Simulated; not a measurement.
TiTeS under changes of volume

One of the cells (24.461 Å³/atom); the others are scaled copies at fixed shape and fractional positions:

```
CELL_PARAMETERS angstrom
3.60350 0.00000 0.00000
-1.80175 3.12072 0.00000
0.00000 0.00000 6.52559
ATOMIC_POSITIONS crystal
Te 0.00000 0.00000 0.74701
Ti 0.33333 0.66667 0.03327
S 0.66667 0.33333 0.21972
```

The cell comes from a database or a generator and needn't be the stable form of this composition.

- Program: an electronic-structure code
- Functional: r2SCAN
- Potentials or basis: built-in PAW
- Cutoff: 500 eV (not typed: the program's choice for these potentials)
- k mesh: 9 × 9 × 4
- Occupations: fermi-dirac, width 0.05 eV
- Spin: no spin polarisation

```tsv
volume (Å³/atom)	energy over the lowest point (meV/atom)	pressure (GPa)	largest force (eV/Å)
22.994	?	?	?
23.483	9.90	3.4	0.414
23.972	2.35	1.6	0.189
24.461	0.00	0.0	0.043
24.950	2.34	-1.5	0.234
25.440	8.91	-2.8	0.412
25.929	19.30	-4.0	0.578
```

Problem. What does the run at 22.994 Å³/atom give?

Solution. Energy over the lowest point 23.18 meV/atom; pressure 5.4 GPa; largest force 0.656 eV/Å.

Worked out: A Birch-Murnaghan fit of order 3 (a polynomial in V^(-2/3)) to the other rows has its minimum at 24.45 Å³/atom with B0 = V·E''(V) = 77 GPa and B' = 4.2 at fixed shape and positions, which overstates the stiffness. It gives 23.21 meV/atom at 22.994 Å³/atom, against the run's 23.18, and -dE/dV = 5.4 GPa, against 5.4.

Energies are extrapolated to zero smearing.

Caveats: the PAW data sets come from PBE, with cores solved anew for the run's functional, which leaves a small shift of forces and pressure.

Cost: 7 timed runs behind this (r2SCAN single point; inputs of 3 atoms) took 13 to 18 s of wall time each (median 14 s), on 2 threads of Intel Xeon at 2.5 GHz (Skylake/Cascade Lake). Launch command: `dft run input.yaml --threads 2 --pin off --max-ram 5632MiB --backend cpu --events-out ev --progress --plain --runs-dir out`. The hosts were shared, and the program was a development build.
